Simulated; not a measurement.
# Ti2C: debugging inputs, part 2 of 2

This session on Ti2C sets out to alter the input in ways that users do by mistake, and trace each outcome to its cause.

DFT r2SCAN, scalar-relativistic, plane waves, PAW.

The input of step 2, to which the differences refer:

```yaml
crystal:
  lattice:
    - [1.540698181, 0.8895225095, 4.8137698526]
    - [-1.540698181, 0.8895225095, 4.8137698526]
    - [0.0, -1.779045019, 4.8137698526]
  atoms:
    - { symbol: Ti, position: [0.24549783, 0.24549783, 0.24549783] }
    - { symbol: Ti, position: [0.75450217, 0.75450217, 0.75450217] }
    - { symbol: C, position: [0.5, 0.5, 0.5] }
basis:
  ecutwfc: 500
kpoints:
  mp_grid: { grid: [18, 18, 18] }
hamiltonian:
  xc: r2scan
scf:
  occupations: { method: gaussian, width: 0.1 }
output:
  forces: true
  stress: true
  eigenvalues: true
  populations: true
  write_density: true
  write_potential: true
  elf: true
  volumetric_format: npy
```

## 6. Trial 4: the input is changed

input.yaml: that of step 2 with these lines changed.

```diff
@@ -17,2 +17,3 @@
   occupations: { method: gaussian, width: 0.1 }
+  max_iter: 2
 output:
@@ -21,6 +22 @@
   eigenvalues: true
-  populations: true
-  write_density: true
-  write_potential: true
-  elf: true
-  volumetric_format: npy
```

The run is started by

```sh
dft run input.yaml --threads 1 --pin off --max-ram 2560MiB --backend cpu --events-out ev --progress --plain --runs-dir out
```

The log of the run:

```text
Warning: RAYON_NUM_THREADS=1 ignored (pool sized by the plan → 1); use --threads N
basis.fft_grid_basis auto: the FFT boxes are laid along the combinations [[1, 0, -1], [0, 1, -1], [0, 0, 1]] of the cell's own vectors, 3.081, 3.081 and 5.132 Å long. The dense box has 24×24×40 points. Along the cell's own vectors, as sized, it would have 40×40×40, 2.78 times as many. Of the 12 symmetry operations that the crystal satisfies within crystal.symmetry.tolerance (time reversal apart; of a slab, those that keep its plane) the dense box along the cell's own vectors carries 12, and the one as laid loses 8 of those. basis.fft_grid_basis: typed keeps the cell's own vectors: state it where this run's energies or levels are differenced outside the engine with another run's, or held beside a run that keeps those vectors.
Engine: dft, x86_64-unknown-linux-gnu
Pseudopotentials: kind: paw
Pseudopotential: Ti, paw, valence charge 12, recommended cutoff 500 eV (meta_gga), Ti.paw
Pseudopotential: C, paw, valence charge 4, recommended cutoff 500 eV (meta_gga), C.paw
Functional definition: r2SCAN
  parameter k0 = 0.174
  parameter k1 = 0.065
  parameter a1 = 4.9479
  exchange = r2scan_x(k0 = k0, k1 = k1, a1 = a1)
  correlation = r2scan_c
Crystal: 3 atoms, lattice volume = 39.583 Å³
Basis set: ecut = 500 eV, 1013 PW (Γ), FFT grids on a1−a3, a2−a3, a3, exchange–correlation on 96×96×160 points (64 copies of the dense FFT grid, shifted against one another)
Bands: 18, of which v1, the nominal top of the filled ones, is band 14 counted from 1 (13 counted from 0)
Symmetry: 12 space group operations
Space group: R-3m (ITA 166), of the structure as read, at distance tolerance 3.4e-5 Å
k-points: 580 of 5832
Non-local potential: Ti, projectors of the file, l = 0: 3, l = 1: 2, l = 2: 3, l = 3: 1
Non-local potential: C, projectors of the file, l = 0: 2, l = 1: 2, l = 2: 1
PAW form: soft (Blöchl's): semilocal exchange-correlation on the pseudo side does not see the compensation charge
PAW frozen core: Ti, regenerated for the run's functional (the file was generated under x = pbe(κ = 0.804, μ = 0.2195149727645171), c = pbe(β = 0.06672455060314922))
PAW frozen core: C, regenerated for the run's functional (the file was generated under x = pbe(κ = 0.804, μ = 0.2195149727645171), c = pbe(β = 0.06672455060314922))
PAW one-centre angular grid: Ti, 590 points (default); XC on 160 Gauss nodes
PAW one-centre angular grid: C, 302 points (default); XC on 239 of its mesh's 2573 points in the sphere
Initial density: superposition of atomic densities (neutral atoms: chi_scale 0, normalization atom), corrected by the library's trained network
Initial wavefunctions: pseudopotential atomic-orbital guess
Functional: x = r2scan, c = r2scan; τ floored in thin density (d = 2e-4 eV/Å³)
SCF iter   1: F=—  HF=-5262.600075 eV  |F-HF|=—  |Δ(HF+E_count)|=         —  Δρ=1.74e-2  dr2=1.41e-1  dr2_τ=1.71e-1  ethr=1.77e-3  ⟨swp⟩=3.8  Hψ=92134  notcnv=0
preconditioner: auto → Kerker (q_TF=auto, 2.575 Å⁻¹)  [metal: Δε(μ)=0.004 eV  Ē_g=5.952 eV  σ=0.100 eV  W_gap=0.02  n_scr=14 (ndim 8)  ℏωp=20.4 eV  f_vac=0.000  D(μ)=1.88/eV (n_scr^D=22)]
SCF iter   2: F=—  HF=-5262.641432 eV  |F-HF|=—  |Δ(HF+E_count)|=   4.14e-2  Δρ=5.47e-3  dr2=1.17e-2  dr2_τ=2.09e-3  ethr=5.02e-4  ⟨swp⟩=3.0  Hψ=65637  notcnv=0
Error: did not converge after 2 iterations: dr2 = 1.17e-2 (threshold 1.00e-7), under the density mixer `msr1`, which `scf.mixing.algorithm: auto` chose by the deck's other keys (type `scf.mixing.algorithm: msr1` to keep it); raise `scf.max_iter`, which need not help a stalled SCF, or adjust the mixing (`scf.mixing`) or, under a smearing, its width (`scf.occupations.width`, in either direction: another width is another result); this SCF holds its density and magnetisation to the symmetry operations that it keeps, and cannot end on a state that breaks one of them: if the state sought breaks one, re-run with `crystal.symmetry.detect: false`, without `crystal.symmetry.time_reversal: true`, on a non-collinear deck whose state breaks time reversal, with `crystal.symmetry.time_reversal: false` beside it (there exact exchange or a DFT+U term alone can polarise the run; a magnetic state wants starting moments), where the deck allows it (that run may end on another state, and need not converge either); this run sums exchange and correlation on more points than the dense box has (`basis.xc_grid`), where a deck that converges on the dense box may not converge: try another level (where the key is left out runs that use forces, runs that use the stress, dielectric runs by a finite field, finite-displacement phonons, runs of phonons.displacement_patterns under a GGA or a meta-GGA, phonons by method: dfpt, dielectric runs by the response, runs on support functions, runs on PAW files under a meta-GGA or a hybrid on one, runs at kind: all_electron or under a hybrid on a GGA, runs under a text's formulas of a gradient, and runs on PAW files that evaluate rPW86 or Becke's exchange or LYP's correlation can take a finer level, which can go by the root key accuracy; a number is taken as typed), or, where it is served, `1`, the dense box, on which forces and the stress change with where the atoms sit on the grid; a lower level also moves a field's Born charges, by the response (dielectric, § Limitations, in the input reference) or by a finite field; under a meta-GGA, try another mixer (`scf.mixing.algorithm: anderson` or `broyden`); mind that the stability of the state on which such a run converges can go unchecked at the default of `scf.lower_state_search`; see `basis.xc_grid`, Limitations — the other mixer that `auto` picks from is left to try (`scf.mixing.algorithm: broyden`); it can need more iterations, either can converge an SCF that the other leaves open, and the two can end on different states; the input reference at `scf.mixing.algorithm` says more, and from which start to try it
```

Run time: 24 s. Hardware: 1 thread of Oxide Virtual Turin-like (Zen 5), shared host; peak memory 0.74 GiB.

**Diagnosis.** The run did not converge. The fault is too few SCF iterations allowed. The limit came before the density residual met its threshold. The cure is a higher limit, or the default one.

## 7. Trial 5: the input is changed

input.yaml: that of step 2 with these lines changed.

```diff
@@ -8,3 +8,3 @@
     - { symbol: Ti, position: [0.75450217, 0.75450217, 0.75450217] }
-    - { symbol: C, position: [0.5, 0.5, 0.5] }
+    - { symbol: C, position: [0.5, 0.5, 0.5], spin: 2.0 }
 basis:
@@ -22,5 +22,3 @@
   populations: true
-  write_density: true
-  write_potential: true
-  elf: true
-  volumetric_format: npy
+magnetization:
+  spin_polarized: false
```

The run is started by

```sh
dft run input.yaml --threads 1 --pin off --max-ram 2560MiB --backend cpu --events-out ev --progress --plain --runs-dir out
```

The log of the run:

```text
Error: inconsistent input (magnetization.spin_polarized): false but per-atom `spin:`, `per_species`, `initial_magnetization`, `magnetic_field`, or `spin_locking` is set
```

It took 0.07 s on 1 thread of Oxide Virtual Turin-like (Zen 5), shared host; peak memory 0.039 GiB.

Cause: The input was turned down. The fault is starting moments without spin polarisation. Moments need two spin channels. 

## 8. What came out

The summary covers parts 1 to 2.

| quantity | value |
| --- | --- |
| trial 1 | lattice vectors in bohr read as angstrom: converged, wrong result |
| trial 2 | an SCF threshold too tight for the iterations allowed: not converged |
| trial 3 | a cutoff meant in rydberg typed as eV: converged, wrong result |
| trial 4 | too few SCF iterations allowed: not converged |
| trial 5 | starting moments without spin polarisation: refused |

In words: Of the 5 altered inputs in this session: 1 refused, 2 not converged or ended by an error and 2 finished with a wrong result. Those that finish are the dangerous kind: their numbers look like results, and only the log's warnings or a comparison with a sound run give them away. In some runs cutoff or mesh lie under the advised values, so their numbers carry a basis error.
